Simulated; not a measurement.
**Al3Cu2: tests of the settings**

Aim, for Al3Cu2: see how the mixing step moves the results.

Program: an electronic-structure code. Level of theory: DFT PBEsol, scalar-relativistic, plane waves, PAW. These are calculated values, not measurements.

2 further runs of the same task are left out: 1 that didn't finish, 1 set aside as unsound or not needed. Runs told in other sessions of the task aren't counted.

## Step 1: Starting point

The structure is trigonal, space group P-3m1 (No. 164). The conventional cell has a = 4.092 Å, b = 4.092 Å, c = 4.993 Å, α = 90.00°, β = 90.00°, γ = 120.00°. Around Al (site symmetry -3m) lie 6 Cu at 2.49 Å. Around Al (site symmetry 3m) lie 5 Cu at 2.44 to 2.55 Å and 3 Al at 2.80 Å. Cu (site symmetry 3m) is surrounded by 8 Al at 2.44 to 2.55 Å.

As a file:

```xyz
5
Lattice="4.0920 0.0000 0.0000 -2.0460 3.5437 0.0000 0.0000 0.0000 4.9928" Properties=species:S:1:pos:R:3 pbc="T T T"
Al    0.0000    0.0000    0.0000
Al    0.0000    2.3625    1.7471
Al    2.0460    1.1812    3.2457
Cu    0.0000    2.3625    4.1915
Cu    2.0460    1.1812    0.8013
```

The structure comes from the Materials Project (structure only); it is used as listed.

## Step 2: The base input

Input file input.yaml:

```yaml
crystal:
  lattice:
    - [4.0919516368, 0.0, 0.0]
    - [-2.0459758184, 3.5437340685, 0.0]
    - [0.0, 0.0, 4.9927787]
  atoms:
    - { symbol: Al, position: [0.0, 0.0, 0.0] }
    - { symbol: Al, position: [0.33333333, 0.66666667, 0.34992535] }
    - { symbol: Al, position: [0.66666667, 0.33333333, 0.65007465] }
    - { symbol: Cu, position: [0.33333333, 0.66666667, 0.83951213] }
    - { symbol: Cu, position: [0.66666667, 0.33333333, 0.16048787] }
basis:
  ecutwfc: 420
kpoints:
  mp_grid: { grid: [12, 12, 8] }
hamiltonian:
  xc: pbesol
scf:
  occupations: { method: gaussian, width: 0.1 }
output:
  forces: true
  stress: true
  eigenvalues: true
  populations: true
  write_density: true
  write_potential: true
  elf: true
  volumetric_format: npy
```


## Step 3: Mixing step: 0.05

Input file input.yaml:

```yaml
crystal:
  lattice:
    - [4.0919516368, 0.0, 0.0]
    - [-2.0459758184, 3.5437340685, 0.0]
    - [0.0, 0.0, 4.9927787]
  atoms:
    - { symbol: Al, position: [0.0, 0.0, 0.0] }
    - { symbol: Al, position: [0.3333333333, 0.6666666667, 0.34992535] }
    - { symbol: Al, position: [0.6666666667, 0.3333333333, 0.65007465] }
    - { symbol: Cu, position: [0.3333333333, 0.6666666667, 0.83951213] }
    - { symbol: Cu, position: [0.6666666667, 0.3333333333, 0.16048787] }
basis:
  ecutwfc: 420
kpoints:
  mp_grid: { grid: [12, 12, 8] }
hamiltonian:
  xc: pbesol
scf:
  occupations: { method: gaussian, width: 0.1 }
  mixing: { beta: 0.05 }
  max_iter: 120
  lower_state_search: "off"
  initial_density: { chi_scale: 0, normalization: atom }
output:
  forces: true
  stress: true
  eigenvalues: true
```

The run is started by

```console
dft run input.yaml --threads 1 --pin off --max-ram 2560MiB --backend cpu --events-out ev --progress --plain --runs-dir out
```

Standard output, cut to the lines that bear on the results:

```text
Warning: RAYON_NUM_THREADS=1 ignored (pool sized by the plan → 1); use --threads N
[...]
Pseudopotentials: kind: paw
Pseudopotential: Al, paw, valence charge 3, recommended cutoff 420 eV (normal), Al.paw
Pseudopotential: Cu, paw, valence charge 19, recommended cutoff 420 eV (normal), Cu.paw
Functional definition: PBEsol
[...]
Crystal: 5 atoms, lattice volume = 72.399 Å³
Basis set: ecut = 420 eV, 1397 PW (Γ), exchange–correlation on 60×60×72 points (8 copies of the dense FFT grid, shifted against one another)
Bands: 29, of which v1, the nominal top of the filled ones, is band 24 counted from 1 (23 counted from 0)
Symmetry: 12 space group operations
Space group: P-3m1 (ITA 164), of the structure as read, at distance tolerance 4.2e-5 Å
k-points: 131 of 1152
[...]
SCF iter   1: F=—  HF=-14757.175451 eV  |F-HF|=—  |Δ(HF+E_count)|=         —  Δρ=2.93e-1  dr2=4.30e1  ethr=3.10e-3  ⟨swp⟩=6.2  Hψ=16726  notcnv=0
[...]
SCF iter  11: F=-14752.040272 eV  HF=-14752.040272 eV  |F-HF|=3.11e-9  |Δ(HF+E_count)|=   1.24e-7  Δρ=3.38e-6  dr2=6.43e-9  ethr=2.13e-10  ⟨swp⟩=9.0  Hψ=17048  notcnv=0
[...]
SCF converged after 11 iterations
Free energy (F): -14752.040272 eV
[...]
E sigma→0 (E₀):  -14752.036825 eV
Entropy (-TS):   -0.006894 eV (-1.379 meV/atom)
Fermi energy:    11.264852 eV
[...]
--- Forces (eV/Å), atoms counted from 1 ---
  atom   1  Al    -0.00000000     0.00000000     0.00000000
  atom   2  Al     0.00000000    -0.00000000     0.02720532
  atom   3  Al     0.00000000     0.00000000    -0.02720532
  atom   4  Cu     0.00000000    -0.00000000     0.06214954
  atom   5  Cu     0.00000000     0.00000000    -0.06214954
[...]
--- Stress (GPa, compression-positive) ---
        0.299683       0.000000      -0.000000
        0.000000       0.299683      -0.000000
       -0.000000       0.000000      -0.201783
  P = ⅓ Tr σ = 0.1325 GPa (1.325 kbar)
--- Band table (eV; the first three rows and the last of 131) ---
[...]
```

Wall time 36 s (1 thread of AMD EPYC (Zen 3), shared host); peak memory 0.48 GiB.

Read-out: -2950.4074 eV/atom at zero smearing, pressure 0.13 GPa, largest force 0.062 eV/Å and no gap on the mesh.

## Step 4: Mixing step set to 0.1

Changes to input.yaml since step 3:

```diff
@@ -19,3 +19,3 @@
   occupations: { method: gaussian, width: 0.1 }
-  mixing: { beta: 0.05 }
+  mixing: { beta: 0.1 }
   max_iter: 120
```

The run is started by

```console
dft run input.yaml --threads 1 --pin off --max-ram 2560MiB --backend cpu --events-out ev --progress --plain --runs-dir out
```

Standard output, cut to the lines that bear on the results:

```text
Warning: RAYON_NUM_THREADS=1 ignored (pool sized by the plan → 1); use --threads N
[...]
[... 4 set-up lines as earlier in the session ...]
[...]
Crystal: 5 atoms, lattice volume = 72.399 Å³
Basis set: ecut = 420 eV, 1397 PW (Γ), exchange–correlation on 60×60×72 points (8 copies of the dense FFT grid, shifted against one another)
Bands: 29, of which v1, the nominal top of the filled ones, is band 24 counted from 1 (23 counted from 0)
[... 2 set-up lines as earlier in the session ...]
k-points: 131 of 1152
[...]
SCF iter   1: F=—  HF=-14757.175451 eV  |F-HF|=—  |Δ(HF+E_count)|=         —  Δρ=2.93e-1  dr2=4.30e1  ethr=3.10e-3  ⟨swp⟩=6.2  Hψ=16726  notcnv=0
[...]
SCF iter  11: F=-14752.040272 eV  HF=-14752.040272 eV  |F-HF|=1.82e-11  |Δ(HF+E_count)|=   1.03e-8  Δρ=9.29e-7  dr2=6.36e-10  ethr=1.70e-10  ⟨swp⟩=2.0  Hψ=12692  notcnv=0
[...]
SCF converged after 11 iterations
Free energy (F): -14752.040272 eV
[...]
E sigma→0 (E₀):  -14752.036825 eV
Entropy (-TS):   -0.006894 eV (-1.379 meV/atom)
Fermi energy:    11.264855 eV
[...]
--- Forces (eV/Å), atoms counted from 1 ---
  atom   1  Al     0.00000000     0.00000000     0.00000000
  atom   2  Al     0.00000000    -0.00000000     0.02720427
  atom   3  Al     0.00000000     0.00000000    -0.02720427
  atom   4  Cu     0.00000000    -0.00000000     0.06212042
  atom   5  Cu     0.00000000     0.00000000    -0.06212042
[...]
--- Stress (GPa, compression-positive) ---
        0.299733       0.000000      -0.000000
        0.000000       0.299733      -0.000000
       -0.000000       0.000000      -0.201682
  P = ⅓ Tr σ = 0.1326 GPa (1.326 kbar)
--- Band table (eV; the first three rows and the last of 131) ---
[...]
```

Run time: 41 s. Hardware: 1 thread of AMD EPYC (Zen 3), shared host; peak memory 0.48 GiB.

This run gives -2950.4074 eV/atom at zero smearing, pressure 0.13 GPa, largest force 0.062 eV/Å and no gap on the mesh.

## Step 5: Mixing step set to 0.4

Changes to input.yaml since step 4:

```diff
@@ -19,3 +19,3 @@
   occupations: { method: gaussian, width: 0.1 }
-  mixing: { beta: 0.1 }
+  mixing: { beta: 0.4 }
   max_iter: 120
```

The run is started by

```console
dft run input.yaml --threads 1 --pin off --max-ram 2560MiB --backend cpu --events-out ev --progress --plain --runs-dir out
```

Standard output, cut to the lines that bear on the results:

```text
Warning: RAYON_NUM_THREADS=1 ignored (pool sized by the plan → 1); use --threads N
[...]
[... 4 set-up lines as earlier in the session ...]
[...]
Crystal: 5 atoms, lattice volume = 72.399 Å³
Basis set: ecut = 420 eV, 1397 PW (Γ), exchange–correlation on 60×60×72 points (8 copies of the dense FFT grid, shifted against one another)
Bands: 29, of which v1, the nominal top of the filled ones, is band 24 counted from 1 (23 counted from 0)
[... 2 set-up lines as earlier in the session ...]
k-points: 131 of 1152
[...]
SCF iter   1: F=—  HF=-14757.175451 eV  |F-HF|=—  |Δ(HF+E_count)|=         —  Δρ=2.93e-1  dr2=4.30e1  ethr=3.10e-3  ⟨swp⟩=6.2  Hψ=16726  notcnv=0
[...]
SCF iter  12: F=-14752.040272 eV  HF=-14752.040272 eV  |F-HF|=1.02e-8  |Δ(HF+E_count)|=   1.14e-7  Δρ=5.81e-6  dr2=1.78e-8  ethr=2.13e-10  ⟨swp⟩=8.8  Hψ=16226  notcnv=0
[...]
SCF converged after 12 iterations
Free energy (F): -14752.040272 eV
[...]
E sigma→0 (E₀):  -14752.036825 eV
Entropy (-TS):   -0.006894 eV (-1.379 meV/atom)
Fermi energy:    11.264860 eV
[...]
--- Forces (eV/Å), atoms counted from 1 ---
  atom   1  Al    -0.00000000    -0.00000000     0.00000000
  atom   2  Al     0.00000000    -0.00000000     0.02721241
  atom   3  Al     0.00000000     0.00000000    -0.02721241
  atom   4  Cu     0.00000000    -0.00000000     0.06212974
  atom   5  Cu     0.00000000     0.00000000    -0.06212974
[...]
--- Stress (GPa, compression-positive) ---
        0.299551       0.000000      -0.000000
        0.000000       0.299551       0.000000
       -0.000000       0.000000      -0.201910
  P = ⅓ Tr σ = 0.1324 GPa (1.324 kbar)
--- Band table (eV; the first three rows and the last of 131) ---
[...]
```

Wall time 40 s (1 thread of AMD EPYC (Zen 3), shared host); peak memory 0.48 GiB.

Result: -2950.4074 eV/atom at zero smearing, pressure 0.13 GPa, largest force 0.062 eV/Å and no gap on the mesh.

## Step 6: Mixing step: 0.6

Changes to input.yaml since step 5:

```diff
@@ -19,3 +19,3 @@
   occupations: { method: gaussian, width: 0.1 }
-  mixing: { beta: 0.4 }
+  mixing: { beta: 0.6 }
   max_iter: 120
```

The run is started by

```console
dft run input.yaml --threads 1 --pin off --max-ram 2560MiB --backend cpu --events-out ev --progress --plain --runs-dir out
```

Standard output, cut to the lines that bear on the results:

```text
Warning: RAYON_NUM_THREADS=1 ignored (pool sized by the plan → 1); use --threads N
[...]
[... 4 set-up lines as earlier in the session ...]
[...]
Crystal: 5 atoms, lattice volume = 72.399 Å³
Basis set: ecut = 420 eV, 1397 PW (Γ), exchange–correlation on 60×60×72 points (8 copies of the dense FFT grid, shifted against one another)
Bands: 29, of which v1, the nominal top of the filled ones, is band 24 counted from 1 (23 counted from 0)
[... 2 set-up lines as earlier in the session ...]
k-points: 131 of 1152
[...]
SCF iter   1: F=—  HF=-14757.175451 eV  |F-HF|=—  |Δ(HF+E_count)|=         —  Δρ=2.93e-1  dr2=4.30e1  ethr=3.10e-3  ⟨swp⟩=6.2  Hψ=16726  notcnv=0
[...]
SCF iter  12: F=-14752.040272 eV  HF=-14752.040272 eV  |F-HF|=4.93e-9  |Δ(HF+E_count)|=   1.12e-7  Δρ=3.41e-6  dr2=6.48e-9  ethr=2.13e-10  ⟨swp⟩=8.7  Hψ=15927  notcnv=0
[...]
SCF converged after 12 iterations
Free energy (F): -14752.040272 eV
[...]
E sigma→0 (E₀):  -14752.036825 eV
Entropy (-TS):   -0.006894 eV (-1.379 meV/atom)
Fermi energy:    11.264861 eV
[...]
--- Forces (eV/Å), atoms counted from 1 ---
  atom   1  Al    -0.00000000    -0.00000000     0.00000000
  atom   2  Al     0.00000000    -0.00000000     0.02720072
  atom   3  Al     0.00000000     0.00000000    -0.02720072
  atom   4  Cu    -0.00000000    -0.00000000     0.06212427
  atom   5  Cu     0.00000000     0.00000000    -0.06212427
[...]
--- Stress (GPa, compression-positive) ---
        0.299603       0.000000      -0.000000
        0.000000       0.299603      -0.000000
       -0.000000       0.000000      -0.201796
  P = ⅓ Tr σ = 0.1325 GPa (1.325 kbar)
--- Band table (eV; the first three rows and the last of 131) ---
[...]
```

It took 38 s on 1 thread of AMD EPYC (Zen 3), shared host; peak memory 0.48 GiB.

Read-out: -2950.4074 eV/atom at zero smearing, pressure 0.13 GPa, largest force 0.062 eV/Å and no gap on the mesh.

## Step 7: Mixing step set to 1

Changes to input.yaml since step 6:

```diff
@@ -19,3 +19,3 @@
   occupations: { method: gaussian, width: 0.1 }
-  mixing: { beta: 0.6 }
+  mixing: { beta: 1.0 }
   max_iter: 120
```

The run is started by

```console
dft run input.yaml --threads 1 --pin off --max-ram 2560MiB --backend cpu --events-out ev --progress --plain --runs-dir out
```

Standard output, cut to the lines that bear on the results:

```text
Warning: RAYON_NUM_THREADS=1 ignored (pool sized by the plan → 1); use --threads N
[...]
[... 4 set-up lines as earlier in the session ...]
[...]
Crystal: 5 atoms, lattice volume = 72.399 Å³
Basis set: ecut = 420 eV, 1397 PW (Γ), exchange–correlation on 60×60×72 points (8 copies of the dense FFT grid, shifted against one another)
Bands: 29, of which v1, the nominal top of the filled ones, is band 24 counted from 1 (23 counted from 0)
[... 2 set-up lines as earlier in the session ...]
k-points: 131 of 1152
[...]
SCF iter   1: F=—  HF=-14757.175451 eV  |F-HF|=—  |Δ(HF+E_count)|=         —  Δρ=2.93e-1  dr2=4.30e1  ethr=3.10e-3  ⟨swp⟩=6.2  Hψ=16726  notcnv=0
[...]
the search or the solves at the SCF's close seem to have found levels that the self-consistency loop had missed (the run counts 1). By its estimate they hold under 1e-12 electrons; where the run keeps them, the occupations were computed again with them
[...]
SCF converged after 11 iterations
Free energy (F): -14752.040272 eV
[...]
E sigma→0 (E₀):  -14752.036825 eV
Entropy (-TS):   -0.006895 eV (-1.379 meV/atom)
Fermi energy:    11.264843 eV
[...]
--- Forces (eV/Å), atoms counted from 1 ---
  atom   1  Al     0.00000000    -0.00000000     0.00000000
  atom   2  Al     0.00000000    -0.00000000     0.02720009
  atom   3  Al     0.00000000     0.00000000    -0.02720009
  atom   4  Cu    -0.00000000    -0.00000000     0.06213954
  atom   5  Cu    -0.00000000     0.00000000    -0.06213954
[...]
--- Stress (GPa, compression-positive) ---
        0.299911       0.000000      -0.000000
        0.000000       0.299911      -0.000000
       -0.000000       0.000000      -0.201512
  P = ⅓ Tr σ = 0.1328 GPa (1.328 kbar)
--- Band table (eV; the first three rows and the last of 131) ---
[...]
```

Wall time 52 s (1 thread of AMD EPYC (Zen 3), shared host); peak memory 0.48 GiB.

Read-out: -2950.4074 eV/atom at zero smearing, pressure 0.13 GPa, largest force 0.062 eV/Å and no gap on the mesh.

## Step 8: The sweep of the mixing step side by side

Each run starts from the atoms' densities, without the program's better default start.

```tsv
mixing step	converged	SCF cycles	energy above the lowest (meV/atom)	CPU time
0.05	yes	11	0.00	36 s
0.1	yes	11	0.00	41 s
0.4	yes	12	0.00	40 s
0.6	yes	12	0.00	38 s
1	yes	11	0.00	52 s
```

The times were taken beside other jobs on the same host; read them as orders of magnitude.

Residual dr2 (eV) at cycles 1, 3, 5 and 9:

```tsv
mixing step	1	3	5	9
0.05	4.3e+01	1.7e+00	4.1e-02	8.5e-06
0.1	4.3e+01	1.5e+00	4.6e-01	3.8e-06
0.4	4.3e+01	3.9e-01	3.2e-01	1.9e-05
0.6	4.3e+01	1.8e+00	3.1e-01	4.7e-05
1	4.3e+01	2.9e-01	3.1e-02	3.6e-06
```

## Step 9: Summary of results

| quantity | value |
| --- | --- |
| fewest cycles, mixing step | 11 with 0.05, 0.1 and 1 |

What this shows: Cycles by mixing step: 11 for 0.05, 0.1 and 1, up to 12 for 0.4 and 0.6. A difference of one cycle can be an accident of the threshold. All converged runs end on the same energy: here the setting changes the path, not the answer. The default mixer learns its step from the history of residuals, so the typed step mostly sets the first cycles.
